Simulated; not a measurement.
Geometry optimisation, DFT PBE-D3(BJ), scalar-relativistic, plane waves, PAW.

Input:

```yaml
crystal:
  lattice:
    - [5.382444, 0.0, 0.0]
    - [0.0, 5.382444, 0.0]
    - [0.0, 0.0, 21.073666]
  atoms:
    - { symbol: Ca, position: [0.0, 0.49999998, 0.17515803] }
    - { symbol: Ca, position: [0.49999998, 0.0, 0.17515803] }
    - { symbol: Ca, position: [0.49999998, 0.49999998, 0.04745259] }
    - { symbol: Sb, position: [0.0, 0.0, 0.04745259] }
    - { symbol: P, position: [0.49999998, 0.49999998, 0.17515803] }
    - { symbol: Ca, position: [0.0, 0.49999998, 0.43056892] }
    - { symbol: Ca, position: [0.49999998, 0.0, 0.43056892] }
    - { symbol: Ca, position: [0.49999998, 0.49999998, 0.30286348] }
    - { symbol: Sb, position: [0.0, 0.0, 0.30286348] }
    - { symbol: P, position: [0.49999998, 0.49999998, 0.43056892] }
    - { symbol: Ca, position: [0.33333332, 0.33333332, 0.57387574] }
basis:
  ecutwfc: 420.0
kpoints:
  mp_grid: { grid: [3, 3, 1] }
hamiltonian:
  xc: pbe
  dispersion: d3bj
scf:
  occupations: { method: gaussian, width: 0.1 }
  lower_state_search: "off"
relax:
  f_tol: 0.03
  max_steps: 60
  adjacent_minimum: "off"
  constraints: [{ sites: [2, 3] }]
output:
  write_density: true
  write_potential: true
  elf: true
  volumetric_format: npy
```

Command:

```bash
$ dft run input.yaml --threads 2 --pin off --max-ram 5120MiB --backend cpu --events-out ev --progress --plain --runs-dir out
```

**Question.** Where does it end, and by what steps?

**Answer.** It converged. The force dipped under the threshold on the way, but the program's further checks kept it going. Limits of this set-up: slab without dipole correction. After 10 steps the energy has fallen by 1.003 eV; Ca11 moved furthest, 1.24 Å.

```json
{"step": "0", "energy less start (eV)": "0.0000", "largest force component (eV/Å)": "1.343", "accepted": "yes"}
{"step": "1", "energy less start (eV)": "-0.4823", "largest force component (eV/Å)": "1.027", "accepted": "yes"}
{"step": "2", "energy less start (eV)": "-0.8107", "largest force component (eV/Å)": "0.932", "accepted": "yes"}
{"step": "3", "energy less start (eV)": "-0.8746", "largest force component (eV/Å)": "0.881", "accepted": "yes"}
{"step": "4", "energy less start (eV)": "-0.9496", "largest force component (eV/Å)": "0.102", "accepted": "yes"}
{"step": "5", "energy less start (eV)": "-0.9748", "largest force component (eV/Å)": "0.067", "accepted": "yes"}
{"step": "6", "energy less start (eV)": "-0.9912", "largest force component (eV/Å)": "0.043", "accepted": "yes"}
{"step": "7", "energy less start (eV)": "-1.0003", "largest force component (eV/Å)": "0.019", "accepted": "yes"}
{"step": "8", "energy less start (eV)": "-1.0021", "largest force component (eV/Å)": "0.087", "accepted": "yes"}
{"step": "9", "energy less start (eV)": "-1.0029", "largest force component (eV/Å)": "0.037", "accepted": "yes"}
{"step": "10", "energy less start (eV)": "-1.0034", "largest force component (eV/Å)": "0.013", "accepted": "yes"}
```

```xyz
11
Lattice="5.3824 0.0000 0.0000 0.0000 5.3824 0.0000 0.0000 0.0000 21.0737" Properties=species:S:1:pos:R:3
Ca 0.000 2.709 3.333
Ca 2.709 0.000 3.333
Ca 2.691 2.691 1.000
Sb 0.000 0.000 1.000
P 2.689 2.689 3.668
Ca -0.032 2.648 8.712
Ca 2.648 -0.032 8.712
Ca 2.699 2.699 6.312
Sb -0.055 -0.055 6.604
P 2.657 2.657 9.125
Ca 2.648 2.648 11.800
```

Whether the end is a true minimum wasn't checked by a vibrational analysis.

Time of the run: 63 s on 2 threads of Intel(R) Xeon(R) Platinum 8488C (Sapphire Rapids), with other jobs on the host, peak memory 0.9 GiB.
